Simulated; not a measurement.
Debugging a fixed-spin-moment curve of VIr3, space group Pm-3m (Python API).

Script `fsm_vir3.py`:
```python
'''Energy of VIr3 against a locked total moment.'''

import dft as az
from pymatgen.core import Lattice, Structure
from pymatgen.io.ase import AseAtomsAdaptor


def main() -> None:
    pmg_structure = Structure(
        Lattice([(3.812, 0.0, 0.0), (0.0, 3.812, 0.0), (0.0, 0.0, 3.812)]),
        ['V', 'Ir', 'Ir', 'Ir'],
        [
            (0.0, 0.0, 0.0),
            (0.0, 0.5, 0.5),
            (0.5, 0.0, 0.5),
            (0.5, 0.5, 0.0),
        ],
    )
    cell = az.Crystal.from_ase(AseAtomsAdaptor.get_atoms(pmg_structure))

    base = (
        cell.calculation()
        .basis(510)
        .kpoints(4, 4)
        .occupations(az.OccupationsMethod.FERMI_DIRAC, width=150 * az.meV)
        .pseudopotentials('paw')
        .functional('PBEsol')
    )
    # a hard lock holds the total moment, with one Fermi level a spin
    rows = []
    for total in [0.0, 0.4, 0.9, 1.3, 1.8]:
        summary = base.spin('collinear', total=total, lock='hard').run(threads=1, backend='cpu').report
        up, down = summary['spin_fermi_energies_ev']
        rows.append((total, summary['free_energy_ev'], up - down, summary['absolute_magnetization_mub']))
    reference = rows[0][1]
    rows = [(m, 1000 * (e - reference), split, size) for m, e, split, size in rows]
    print('     total muB    F - F(0) meV  EF up - down eV    absolute muB')
    for row in rows:
        print(f'{str(row[0]):>14s}  {row[1]:14.2f}  {row[2]:15.4f}  {row[3]:14.3f}')
    best = min(rows, key=lambda row: row[1])
    print(f'lowest at {best[0]} muB per cell, {best[1]:.1f} meV against the first point')


if __name__ == '__main__':
    main()
```

`python fsm_vir3.py` gives:
```text
Traceback (most recent call last):
  File "fsm_vir3.py", line 45, in <module>
    main()
    ~~~~^^
  File "fsm_vir3.py", line 24, in main
    .kpoints(4, 4)
     ~~~~~~~^^^^^^
  ...
dft.errors.InputError: .kpoints: what is read by position is the divisions, one whole number for all three axes or three, or the one word "gamma", got (4, 4). The rest is named: spacing=, density=, length=, shift= (mesh steps: half a step is 0.5), center=, and points= for k-points listed one by one  [kpoints.mp_grid.grid]
```
(Library frames cut from the traceback.)

What is wrong, and how is it mended?

The fault: the mesh has two divisions, not one or three. Mended:

```diff
--- before
+++ after
@@ -23,3 +23,3 @@
         .basis(510)
-        .kpoints(4, 4)
+        .kpoints(6)
         .occupations(az.OccupationsMethod.FERMI_DIRAC, width=150 * az.meV)
```

After the fix:

```console
$ python fsm_vir3.py
RunWarning: this spin-polarised run has no starting moment large enough to seed its density, and nothing else in its deck makes the two spin channels differ, so an SCF from that start keeps the magnetisation at zero until it first converges, unless a state [...]
     total muB    F - F(0) meV  EF up - down eV    absolute muB
           0.0            0.00           0.0000           0.000
           0.4           21.39           0.2158           0.404
           0.9          110.50           0.4958           0.901
           1.3          230.34           0.6977           1.300
           1.8          432.22           0.9106           1.800
lowest at 0.0 muB per cell, 0.0 meV against the first point
```
(Warnings from the package without file and line, shortened.)

The mesh is modest for a metal, so energies can be off by several to tens of meV an atom and pressures by half a GPa or more; differences at equal mesh fare better. A Fermi-Dirac width this large means warm electrons, whose thermal share enters the free energy. Spin-orbit coupling, which matters for elements this heavy, is left out. The structure is a deposited one; some such entries were measured under pressure or heat, so a shift against it needn't be the functional's error alone. Only points where the Fermi levels of the two spins meet (minima, maxima and zero moment) are free solutions; a shallow minimum can lie between the points. Hardware and time: 39 s on 1 thread of Arm Neoverse V2 (shared host), peak memory 0.56 GiB.
